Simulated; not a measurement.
# PIr2: one candidate structure, part 3 of 4

Where does PIr2 go from the start given, AlB2 type (P6/mmm, No. 191)?

DFT PBE, scalar-relativistic, plane waves, PAW.

## Step 7: Rattled and relaxed without symmetry (candidate A)

Atoms are moved at random (σ = 0.1 Å a coordinate) and the cell is strained at random by about 1.5 %.

The input, input.yaml:

```yaml
crystal:
  lattice:
    - [4.2930855316, 0.0660144083, -0.0742865056]
    - [-2.0893726113, 3.6319217559, 0.0565002561]
    - [-0.095083849, 0.0286091079, 5.5880666784]
  atoms:
    - { symbol: P, position: [0.0261360315, 1.0226346495, 0.0156849668] }
    - { symbol: P, position: [-0.0144852992, 0.9543592585, 0.5107993678] }
    - { symbol: Ir, position: [0.3261510015, 0.6478486871, 0.2905558601] }
    - { symbol: Ir, position: [0.3647136906, 0.6730130274, 0.7001735898] }
    - { symbol: Ir, position: [0.618297501, 0.3207381598, 0.2369538885] }
    - { symbol: Ir, position: [0.6791870746, 0.3814062177, 0.745832327] }
basis:
  ecutwfc: 420
kpoints:
  mp_grid: { grid: [6, 6, 4] }
hamiltonian:
  xc: pbe
scf:
  occupations: { method: gaussian, width: 0.1 }
output:
  forces: true
  stress: true
  eigenvalues: true
relax:
  adjacent_minimum: "off"
  f_tol: 0.015
  max_steps: 120
  cell: { stress_tol: 0.15 }
```

Command:

```bash
$ dft run input.yaml --threads 1 --pin off --max-ram 2560MiB --backend cpu --events-out ev --progress --plain --runs-dir out
```

The log of the run:

```text
Warning: RAYON_NUM_THREADS=1 ignored (pool sized by the plan → 1); use --threads N
Engine: dft, x86_64-unknown-linux-gnu
Pseudopotentials: kind: paw
Pseudopotential: P, paw, valence charge 5, recommended cutoff 420 eV (normal), P.paw
Pseudopotential: Ir, paw, valence charge 17, recommended cutoff 420 eV (normal), Ir.paw
Functional definition: PBE
  parameter kappa = 0.804
  parameter beta = 0.06672455060314922
  exchange = pbe_x(kappa = kappa, mu = beta*pi^2/3)
  correlation = pbe_c(beta = beta)
Crystal: 6 atoms, lattice volume = 87.872 Å³
Basis set: ecut = 420 eV, 1707 PW (Γ), exchange–correlation on 60×60×80 points (8 copies of the dense FFT grid, shifted against one another)
Bands: 47, of which v1, the nominal top of the filled ones, is band 39 counted from 1 (38 counted from 0)
Symmetry: 1 space group operations
Space group: P1 (ITA 1), of the structure as read, at distance tolerance 4.4e-5 Å
k-points: 76 of 144 (time reversal used)
Non-local potential: P, projectors of the file, l = 0: 2, l = 1: 2, l = 2: 2
Non-local potential: Ir, projectors of the file, l = 0: 3, l = 1: 2, l = 2: 2, l = 3: 1
PAW form: soft (Blöchl's): semilocal exchange-correlation on the pseudo side does not see the compensation charge
PAW one-centre angular grid: P, 110 points (default); XC on 64 Gauss nodes
PAW one-centre angular grid: Ir, 590 points (default); XC on 64 Gauss nodes
Initial density: superposition of atomic densities (neutral atoms: chi_scale 0, normalization atom), corrected by the library's trained network
Initial wavefunctions: pseudopotential atomic-orbital guess
Functional: x = pbe(κ = 0.804, μ = 0.2195149727645171), c = pbe(β = 0.06672455060314922)
SCF iter   1: F=—  HF=-49246.813698 eV  |F-HF|=—  |Δ(HF+E_count)|=         —  Δρ=9.85e-3  dr2=9.31e-2  ethr=1.77e-3  ⟨swp⟩=5.8  Hψ=13243  notcnv=0
preconditioner: auto → Kerker (q_TF=auto, 2.675 Å⁻¹)  [metal: Δε(μ)=0.003 eV  Ē_g=6.814 eV  σ=0.100 eV  W_gap=0.02  n_scr=22 (ndim 8)  ℏωp=26.9 eV  f_vac=0.000  D(μ)=5.97/eV (n_scr^D=60)]
SCF iter   2: F=—  HF=-49246.803351 eV  |F-HF|=—  |Δ(HF+E_count)|=   1.03e-2  Δρ=5.38e-3  dr2=3.05e-2  ethr=1.19e-4  ⟨swp⟩=1.0  Hψ=4180  notcnv=0
SCF iter   3: F=—  HF=-49246.798411 eV  |F-HF|=—  |Δ(HF+E_count)|=   4.94e-3  Δρ=6.68e-4  dr2=4.54e-4  ethr=3.91e-5  ⟨swp⟩=2.2  Hψ=5039  notcnv=0
SCF iter   4: F=—  HF=-49246.798299 eV  |F-HF|=—  |Δ(HF+E_count)|=   1.12e-4  Δρ=1.56e-4  dr2=3.44e-5  ethr=5.82e-7  ⟨swp⟩=2.0  Hψ=5159  notcnv=0
SCF iter   5: F=—  HF=-49246.798296 eV  |F-HF|=—  |Δ(HF+E_count)|=   3.04e-6  Δρ=4.61e-5  dr2=1.58e-6  ethr=4.40e-8  ⟨swp⟩=2.5  Hψ=5074  notcnv=0
SCF iter   6: F=-49246.798296 eV  HF=-49246.798296 eV  |F-HF|=1.51e-8  |Δ(HF+E_count)|=   8.82e-9  Δρ=8.17e-6  dr2=5.60e-8  ethr=1.28e-10  ⟨swp⟩=6.9  Hψ=15643  notcnv=0
SCF 1 converged in 6 iterations: F = -49246.798296 eV  dr2 = 5.60e-8
relax step   1: F+E_penalty+E_count = -49246.79829627 eV  Δ(F+E_penalty+E_count) = +0.000e0 eV  max|allowed force component| = 4.786e0 eV/Å  Δτ_max = 0.0000 Å  P = +25.775 GPa  Ω = 87.872 Å³  (6 SCF iters, dr2 threshold 1.00e-7 eV, accepted)
[... from here on, the SCF cycles and remarks between the steps are left out ...]
relax step   2: F+E_penalty+E_count = -49248.76105352 eV  Δ(F+E_penalty+E_count) = -1.963e0 eV  max|allowed force component| = 1.218e0 eV/Å  Δτ_max = 0.1552 Å  P = -5.961 GPa  Ω = 95.894 Å³  energy of the carried Pulay correction = -3.159e-3 eV  (6 SCF iters, dr2 threshold 6.00e-7 eV, accepted)
relax step   3: F+E_penalty+E_count = -49249.10999506 eV  Δ(F+E_penalty+E_count) = -3.489e-1 eV  max|allowed force component| = 1.463e0 eV/Å  Δτ_max = 0.0812 Å  P = -2.800 GPa  Ω = 94.151 Å³  energy of the carried Pulay correction = -2.496e-3 eV  (6 SCF iters, dr2 threshold 6.00e-7 eV, accepted)
relax step   4: F+E_penalty+E_count = -49249.43197412 eV  Δ(F+E_penalty+E_count) = -3.220e-1 eV  max|allowed force component| = 1.510e0 eV/Å  Δτ_max = 0.0951 Å  P = -2.547 GPa  Ω = 94.356 Å³  energy of the carried Pulay correction = -2.575e-3 eV  (6 SCF iters, dr2 threshold 6.00e-7 eV, accepted)
relax step   5: F+E_penalty+E_count = -49249.73717687 eV  Δ(F+E_penalty+E_count) = -3.052e-1 eV  max|allowed force component| = 1.377e0 eV/Å  Δτ_max = 0.0991 Å  P = -2.719 GPa  Ω = 94.861 Å³  energy of the carried Pulay correction = -2.768e-3 eV  (6 SCF iters, dr2 threshold 6.00e-7 eV, accepted)
relax step   6: F+E_penalty+E_count = -49250.25519612 eV  Δ(F+E_penalty+E_count) = -5.180e-1 eV  max|allowed force component| = 6.830e-1 eV/Å  Δτ_max = 0.1949 Å  P = +0.660 GPa  Ω = 94.900 Å³  energy of the carried Pulay correction = -2.783e-3 eV  (6 SCF iters, dr2 threshold 6.00e-7 eV, accepted)
relax step   7: F+E_penalty+E_count = -49250.50233690 eV  Δ(F+E_penalty+E_count) = -2.471e-1 eV  max|allowed force component| = 8.451e-1 eV/Å  Δτ_max = 0.1949 Å  P = +4.403 GPa  Ω = 95.210 Å³  energy of the carried Pulay correction = -2.900e-3 eV  (6 SCF iters, dr2 threshold 6.00e-7 eV, accepted)
relax step   8: F+E_penalty+E_count = -49250.94260618 eV  Δ(F+E_penalty+E_count) = -4.403e-1 eV  max|allowed force component| = 1.683e0 eV/Å  Δτ_max = 0.1387 Å  P = +2.648 GPa  Ω = 95.667 Å³  energy of the carried Pulay correction = -3.074e-3 eV  (6 SCF iters, dr2 threshold 6.00e-7 eV, accepted)
relax step   9: F+E_penalty+E_count = -49251.43688227 eV  Δ(F+E_penalty+E_count) = -4.943e-1 eV  max|allowed force component| = 1.667e0 eV/Å  Δτ_max = 0.1495 Å  P = +3.727 GPa  Ω = 95.049 Å³  energy of the carried Pulay correction = -2.840e-3 eV  (6 SCF iters, dr2 threshold 6.00e-7 eV, accepted)
relax step  10: F+E_penalty+E_count = -49251.72227693 eV  Δ(F+E_penalty+E_count) = -2.854e-1 eV  max|allowed force component| = 1.558e0 eV/Å  Δτ_max = 0.1943 Å  P = +3.779 GPa  Ω = 94.279 Å³  energy of the carried Pulay correction = -2.546e-3 eV  (6 SCF iters, dr2 threshold 6.00e-7 eV, accepted)
relax step  11: F+E_penalty+E_count = -49252.18546208 eV  Δ(F+E_penalty+E_count) = -4.632e-1 eV  max|allowed force component| = 7.238e-1 eV/Å  Δτ_max = 0.2000 Å  P = +0.426 GPa  Ω = 94.582 Å³  energy of the carried Pulay correction = -2.661e-3 eV  (7 SCF iters, dr2 threshold 6.00e-7 eV, accepted)
relax step  12: F+E_penalty+E_count = -49252.50682362 eV  Δ(F+E_penalty+E_count) = -3.214e-1 eV  max|allowed force component| = 1.744e0 eV/Å  Δτ_max = 0.1877 Å  P = +1.050 GPa  Ω = 92.930 Å³  energy of the carried Pulay correction = -2.024e-3 eV  (7 SCF iters, dr2 threshold 6.00e-7 eV, accepted)
relax step  13: F+E_penalty+E_count = -49252.93769652 eV  Δ(F+E_penalty+E_count) = -4.309e-1 eV  max|allowed force component| = 6.632e-1 eV/Å  Δτ_max = 0.2000 Å  P = +1.746 GPa  Ω = 90.476 Å³  energy of the carried Pulay correction = -1.056e-3 eV  (6 SCF iters, dr2 threshold 6.00e-7 eV, accepted)
relax step  14: F+E_penalty+E_count = -49252.96928474 eV  Δ(F+E_penalty+E_count) = -3.159e-2 eV  max|allowed force component| = 6.222e-1 eV/Å  Δτ_max = 0.2000 Å  P = -1.472 GPa  Ω = 91.237 Å³  energy of the carried Pulay correction = -1.359e-3 eV  (6 SCF iters, dr2 threshold 6.00e-7 eV, accepted)
relax step  15: F+E_penalty+E_count = -49253.11915195 eV  Δ(F+E_penalty+E_count) = -1.499e-1 eV  max|allowed force component| = 4.352e-1 eV/Å  Δτ_max = 0.2000 Å  P = +1.566 GPa  Ω = 90.832 Å³  energy of the carried Pulay correction = -1.199e-3 eV  (6 SCF iters, dr2 threshold 6.00e-7 eV, accepted)
relax step  16: F+E_penalty+E_count = -49253.17592994 eV  Δ(F+E_penalty+E_count) = -5.678e-2 eV  max|allowed force component| = 6.002e-1 eV/Å  Δτ_max = 0.1952 Å  P = -1.422 GPa  Ω = 91.819 Å³  energy of the carried Pulay correction = -1.589e-3 eV  (6 SCF iters, dr2 threshold 6.00e-7 eV, accepted)
relax step  17: F+E_penalty+E_count = -49253.25169316 eV  Δ(F+E_penalty+E_count) = -7.576e-2 eV  max|allowed force component| = 2.136e-1 eV/Å  Δτ_max = 0.0593 Å  P = -0.118 GPa  Ω = 91.312 Å³  energy of the carried Pulay correction = -1.389e-3 eV  (6 SCF iters, dr2 threshold 6.00e-7 eV, accepted)
relax step  18: F+E_penalty+E_count = -49253.23542722 eV  Δ(F+E_penalty+E_count) = +1.627e-2 eV  max|allowed force component| = 4.204e-1 eV/Å  Δτ_max = 0.0806 Å  P = -0.455 GPa  Ω = 91.276 Å³  energy of the carried Pulay correction = -1.375e-3 eV  (6 SCF iters, dr2 threshold 6.00e-7 eV, rejected (line search))
relax step  19: F+E_penalty+E_count = -49253.26123776 eV  Δ(F+E_penalty+E_count) = -9.545e-3 eV  max|allowed force component| = 4.651e-2 eV/Å  Δτ_max = 0.0333 Å  P = +0.084 GPa  Ω = 91.184 Å³  energy of the carried Pulay correction = -1.339e-3 eV  (8 SCF iters, accepted)
relax step  20: F+E_penalty+E_count = -49253.26081086 eV  Δ(F+E_penalty+E_count) = +4.269e-4 eV  max|allowed force component| = 5.990e-2 eV/Å  Δτ_max = 0.0087 Å  P = -0.134 GPa  Ω = 91.216 Å³  energy of the carried Pulay correction = -1.351e-3 eV  (6 SCF iters, dr2 threshold 4.89e-7 eV, rejected (line search))
relax step  21: F+E_penalty+E_count = -49253.26180810 eV  Δ(F+E_penalty+E_count) = -5.703e-4 eV  max|allowed force component| = 1.695e-2 eV/Å  Δτ_max = 0.0058 Å  P = -0.024 GPa  Ω = 91.197 Å³  energy of the carried Pulay correction = -1.344e-3 eV  (7 SCF iters, accepted)
relax step  22: F+E_penalty+E_count = -49253.26184248 eV  Δ(F+E_penalty+E_count) = -3.438e-5 eV  max|allowed force component| = 3.441e-3 eV/Å  Δτ_max = 0.0012 Å  P = -0.002 GPa  Ω = 91.191 Å³  energy of the carried Pulay correction = -1.341e-3 eV  (6 SCF iters, dr2 threshold 1.79e-8 eV, accepted)
relax step  23: F+E_penalty+E_count = -49253.40860989 eV  Δ(F+E_penalty+E_count) = -1.468e-1 eV  max|allowed force component| = 2.470e-2 eV/Å  Δτ_max = 0.0000 Å  P = +2.480 GPa  Ω = 91.191 Å³  stress off target by 6.71e0 GPa  SCF on the basis re-selected at this cell (its energy is not comparable with the rows above)  (6 SCF iters)
relax step  24: F+E_penalty+E_count = -49253.44552101 eV  Δ(F+E_penalty+E_count) = -3.691e-2 eV  max|allowed force component| = 9.203e-2 eV/Å  Δτ_max = 0.0169 Å  P = +0.979 GPa  Ω = 91.841 Å³  energy of the carried Pulay correction = -2.739e-4 eV  (6 SCF iters, dr2 threshold 6.00e-7 eV, accepted)
relax step  25: F+E_penalty+E_count = -49253.46272954 eV  Δ(F+E_penalty+E_count) = -1.721e-2 eV  max|allowed force component| = 5.880e-2 eV/Å  Δτ_max = 0.0244 Å  P = +0.087 GPa  Ω = 92.324 Å³  energy of the carried Pulay correction = -4.929e-4 eV  (6 SCF iters, dr2 threshold 6.00e-7 eV, accepted)
relax step  26: F+E_penalty+E_count = -49253.46580425 eV  Δ(F+E_penalty+E_count) = -3.075e-3 eV  max|allowed force component| = 2.806e-2 eV/Å  Δτ_max = 0.0136 Å  P = -0.011 GPa  Ω = 92.421 Å³  energy of the carried Pulay correction = -5.320e-4 eV  (6 SCF iters, dr2 threshold 6.00e-7 eV, accepted)
relax step  27: F+E_penalty+E_count = -49253.46606075 eV  Δ(F+E_penalty+E_count) = -2.565e-4 eV  max|allowed force component| = 2.323e-2 eV/Å  Δτ_max = 0.0077 Å  P = -0.036 GPa  Ω = 92.397 Å³  energy of the carried Pulay correction = -5.196e-4 eV  (6 SCF iters, dr2 threshold 1.89e-7 eV, accepted)
relax step  28: F+E_penalty+E_count = -49253.46618118 eV  Δ(F+E_penalty+E_count) = -1.204e-4 eV  max|allowed force component| = 9.989e-3 eV/Å  Δτ_max = 0.0036 Å  P = -0.005 GPa  Ω = 92.400 Å³  energy of the carried Pulay correction = -5.210e-4 eV  (6 SCF iters, dr2 threshold 3.37e-8 eV, accepted)
relax step  29: F+E_penalty+E_count = -49253.46663018 eV  Δ(F+E_penalty+E_count) = -4.490e-4 eV  max|allowed force component| = 9.935e-3 eV/Å  Δτ_max = 0.0000 Å  P = -0.012 GPa  Ω = 92.400 Å³  stress off target by 4.98e-2 GPa  SCF on the basis re-selected at this cell (its energy is not comparable with the rows above)  (8 SCF iters)
basis re-selected at this cell: Δ(F+E_penalty+E_count) = -4.490e-4 eV, ΔP = -0.007 GPa vs the last step (what re-selecting the basis moved, of the pressure what is left beyond the Pulay correction that the steps carried, after the strain that the cell walked since its last selection, with what the two solves' SCF thresholds leave and, on support functions, any second-order correction that the steps lacked; it is no measure of the basis error at this ecutwfc). The dense FFT grid was sized anew with the basis: this SCF ran on 32×30×36 points, the steps before it on 30×30×36, so part of this shift can come from that change (see relax.cell in the input reference). This SCF's stress stands 4.98e-2 GPa from its target on what of the cell is left free (relax.cell.stress_tol is 1.50e-1 GPa) and its largest allowed force component is 9.94e-3 eV/Å (relax.f_tol is 1.50e-2 eV/Å): within both
SCF converged after 8 iterations
Free energy (F): -49253.466630 eV
Harris-Foulkes:  -49253.466630 eV  (|F-HF|=0.00e0)
Internal energy: -49253.448304 eV  (E = F + TS)
E sigma→0 (E₀):  -49253.457467 eV
Entropy (-TS):   -0.018326 eV (-3.054 meV/atom)
Fermi energy:    18.553521 eV
--- Per-component energies (eV) ---
  E_band       = -671.911733
  E_kinetic    = 2642.528589
  E_local      = -6333.447827  (includes V_loc(G=0)·N_el)
  E_nonlocal   = 356.947146
  E_hartree    = 2465.603615
  E_xc         = -1197.034002
  E_vxc        = -1324.838678  (∫ρ·V_xc dr)
  E_paw        = -38033.296193  (= ΣΔE_a)
  E_vpaw       = -944.308451  (= ΣTr[D̂ρ^β])
  E_aug_tail   = 0.000256  (compensation charges beyond the density's cutoff)
  E_ewald      = -9154.749888
  E_smearing   = -0.018326  (= −TS)
  E_closure    = 0.000000  (closes the sum)
  Σ components = -49253.466630   (vs F -49253.466630, Δ=0.00e0)
--- Forces (eV/Å), atoms counted from 1 ---
  atom   1  P      0.00358944    -0.00327022    -0.00255501
  atom   2  P      0.00257300     0.00219023    -0.00429322
  atom   3  Ir     0.00541522     0.00637731    -0.00209813
  atom   4  Ir     0.00169196    -0.00218461     0.00372562
  atom   5  Ir    -0.00993509    -0.00618569     0.00481031
  atom   6  Ir    -0.00333453     0.00307298     0.00041044
  max |Σ_I F_I| component: 1.21e-8 eV/Å
--- Stress (GPa, compression-positive) ---
        0.032679       0.016640      -0.010328
        0.016640      -0.033154      -0.015791
       -0.010328      -0.015791      -0.034314
  P = ⅓ Tr σ = -0.0116 GPa (-0.116 kbar)
--- Band table (eV; the first three rows and the last of 76) ---
  k-point 0: bands = ["-73.8277", "-73.7076", "-73.6893", "-73.3890", "-30.9673", "-30.8792", "-30.7939", "-30.7448", "-30.6862", "-30.6077", "-30.5740", "-30.5257", "-30.4656", "-30.3227", "-30.2768", "-30.0386", "4.8239", "6.9134", "11.0260", "11.7058", "12.4928", "12.6511", "12.9703", "13.4134", "13.6665", "13.9403", "14.4817", "14.6907", "14.8322", "15.2385", "15.6108", "16.2373", "16.4163", "16.7466", "16.9805", "17.3744", "17.7838", "17.8039", "18.5511", "19.1236", "20.2418", "20.5957", "20.8619", "21.7504", "22.8642", "23.1315", "23.7942"]
[... 3 lines left out ...]
--- Relaxed structure (27 steps of the walk, 25 accepted, 2 SCFs on fresh bases) ---
  F+E_penalty+E_count = -49253.46663018 eV   max|allowed force component| = 9.935e-3 eV/Å   (the final SCF, on the basis selected at the relaxed cell)
  cell:  # Å, volume = 92.4003 Å³
    - [4.4259981227809755, 0.7057452326076337, 0.3537136948961865]
    - [-1.6108414656410044, 3.8108093707638084, 0.00607125792755827]
    - [0.45260846048952463, 0.26140585368758484, 5.174800811908894]
  atoms:
    - { symbol: P, position: [0.10183202954110163, 1.2409683709053347, 0.03473434824079935] }
    - { symbol: P, position: [-0.10339591683233573, 0.7473306720291807, 0.5677755728667995] }
    - { symbol: Ir, position: [0.2813192878119096, 0.8207064314063073, 0.18685642100155236] }
    - { symbol: Ir, position: [0.3313871793197196, 0.6131800098663535, 0.6852068654270104] }
    - { symbol: Ir, position: [0.6695671953878267, 0.392060767145764, 0.2635949623901615] }
    - { symbol: Ir, position: [0.7192902247717786, 0.18575374864706035, 0.7618318300736768] }
```

It took 6.2 min on 1 thread of Intel Xeon 6975P-C (Granite Rapids), shared host; peak memory 0.54 GiB.

Step by step:

| step | E - E(step 1) (eV/cell) | largest force component (eV/Å) | pressure (GPa) | volume (Å³) |
| --- | --- | --- | --- | --- |
| 1 | 0.0000 | 4.7857 | 25.77 | 87.87 |
| 2 | -1.9628 | 1.2179 | -5.96 | 95.89 |
| 3 | -2.3117 | 1.4629 | -2.80 | 94.15 |
| 4 | -2.6337 | 1.5102 | -2.55 | 94.36 |
| 5 | -2.9389 | 1.3768 | -2.72 | 94.86 |
| 6 | -3.4569 | 0.6830 | 0.66 | 94.90 |
| 7 | -3.7040 | 0.8451 | 4.40 | 95.21 |
| 8 | -4.1443 | 1.6831 | 2.65 | 95.67 |
| 9 | -4.6386 | 1.6670 | 3.73 | 95.05 |
| 10 | -4.9240 | 1.5584 | 3.78 | 94.28 |
| 11 | -5.3872 | 0.7238 | 0.43 | 94.58 |
| 12 | -5.7085 | 1.7442 | 1.05 | 92.93 |
| 13 | -6.1394 | 0.6632 | 1.75 | 90.48 |
| 14 | -6.1710 | 0.6222 | -1.47 | 91.24 |
| 15 | -6.3209 | 0.4352 | 1.57 | 90.83 |
| 16 | -6.3776 | 0.6002 | -1.42 | 91.82 |
| 17 | -6.4534 | 0.2136 | -0.12 | 91.31 |
| 18 | -6.4371 | 0.4204 | -0.46 | 91.28 |
| 19 | -6.4629 | 0.0465 | 0.08 | 91.18 |
| 20 | -6.4625 | 0.0599 | -0.13 | 91.22 |
| 21 | -6.4635 | 0.0169 | -0.02 | 91.20 |
| 22 | -6.4635 | 0.0034 | 0.00 | 91.19 |
| 23 | -6.6103 | 0.0247 | 2.48 | 91.19 |
| 24 | -6.6472 | 0.0920 | 0.98 | 91.84 |
| 25 | -6.6644 | 0.0588 | 0.09 | 92.32 |
| 26 | -6.6675 | 0.0281 | -0.01 | 92.42 |
| 27 | -6.6678 | 0.0232 | -0.04 | 92.40 |
| 28 | -6.6679 | 0.0100 | 0.00 | 92.40 |
| 29 | -6.6683 | 0.0099 | -0.01 | 92.40 |

Step 1 is the start. Steps 23, 29 each repeat the geometry before them on a plane-wave basis chosen anew, so the energy can jump there without any move. Steps 18, 20 were tried and not accepted.

|  | before | after | change |
| --- | --- | --- | --- |
| a (Å) | 4.294 | 4.496 | +4.7 % |
| b (Å) | 4.190 | 4.137 | -1.3 % |
| c (Å) | 5.589 | 5.201 | -6.9 % |
| α (°) | 88.49 | 89.21 | +0.8 % |
| β (°) | 91.96 | 80.11 | -12.9 % |
| γ (°) | 119.04 | 103.80 | -12.8 % |
| volume (Å³/atom) | 14.65 | 15.40 | +5.2 % |
| shortest distance (Å) | 2.223 | 2.270 | +2.1 % |
| space group (0.01 Å) | P1 | P1 | same |

Against the unmoved cell on the same mesh the energy changed by -799.9 meV/atom and the volume by +1.8 %; the space group found is P1 at a tolerance of 0.1 Å. It fell into a lower structure: the start was a saddle or a shallow minimum. That structure is relaxed properly next.

## Step 8: A first look at the start (the lower structure)

The input, input.yaml:

```yaml
crystal:
  lattice:
    - [4.137283547, 0.0, 0.0]
    - [-1.0726780555, 4.3660062853, 0.0]
    - [-0.0721499863, -0.9380476084, 5.115331069]
  atoms:
    - { symbol: P, position: [0.2409683709, 0.1018320295, 0.9652656518] }
    - { symbol: P, position: [0.747330672, 0.8966040832, 0.4322244271] }
    - { symbol: Ir, position: [0.8207064314, 0.2813192878, 0.813143579] }
    - { symbol: Ir, position: [0.6131800099, 0.3313871793, 0.3147931346] }
    - { symbol: Ir, position: [0.3920607671, 0.6695671954, 0.7364050376] }
    - { symbol: Ir, position: [0.1857537486, 0.7192902248, 0.2381681699] }
basis:
  ecutwfc: 420
kpoints:
  mp_grid: { grid: [4, 4, 4] }
hamiltonian:
  xc: pbe
scf:
  occupations: { method: gaussian, width: 0.1 }
  lower_state_search: "off"
output:
  forces: true
  stress: true
  eigenvalues: true
```

Command:

```bash
$ dft run input.yaml --threads 1 --pin off --max-ram 2560MiB --backend cpu --events-out ev --progress --plain --runs-dir out
```

The log of the run, cut to the lines that bear on the results:

```text
Warning: RAYON_NUM_THREADS=1 ignored (pool sized by the plan → 1); use --threads N
[...]
Pseudopotentials: kind: paw
Pseudopotential: P, paw, valence charge 5, recommended cutoff 420 eV (normal), P.paw
Pseudopotential: Ir, paw, valence charge 17, recommended cutoff 420 eV (normal), Ir.paw
Functional definition: PBE
[...]
Crystal: 6 atoms, lattice volume = 92.400 Å³
[...]
  atom   3  Ir     0.01262584     0.00644194    -0.07812087
  atom   4  Ir    -0.00208839    -0.05369572     0.03028643
  atom   5  Ir     0.00081781     0.00527416     0.03117728
  atom   6  Ir     0.01360017     0.05505182    -0.00420785
[...]
--- Stress (GPa, compression-positive) ---
       -0.151698       0.077896       0.091787
        0.077895      -0.052041      -0.247340
        0.091788      -0.247340       0.282579
  P = ⅓ Tr σ = 0.0263 GPa (0.263 kbar)
--- Band table (eV; the first three rows and the last of 36) ---
[...]
```

It took 5.5 s on 1 thread of Intel Xeon 6975P-C (Granite Rapids), shared host; peak memory 0.42 GiB.

The probe gives pressure 0.0 GPa, largest force 0.08 eV/Å, gap on this mesh none (metal). By this gap the next run takes a mesh of 10×10×8.

[end of part 3 of 4]
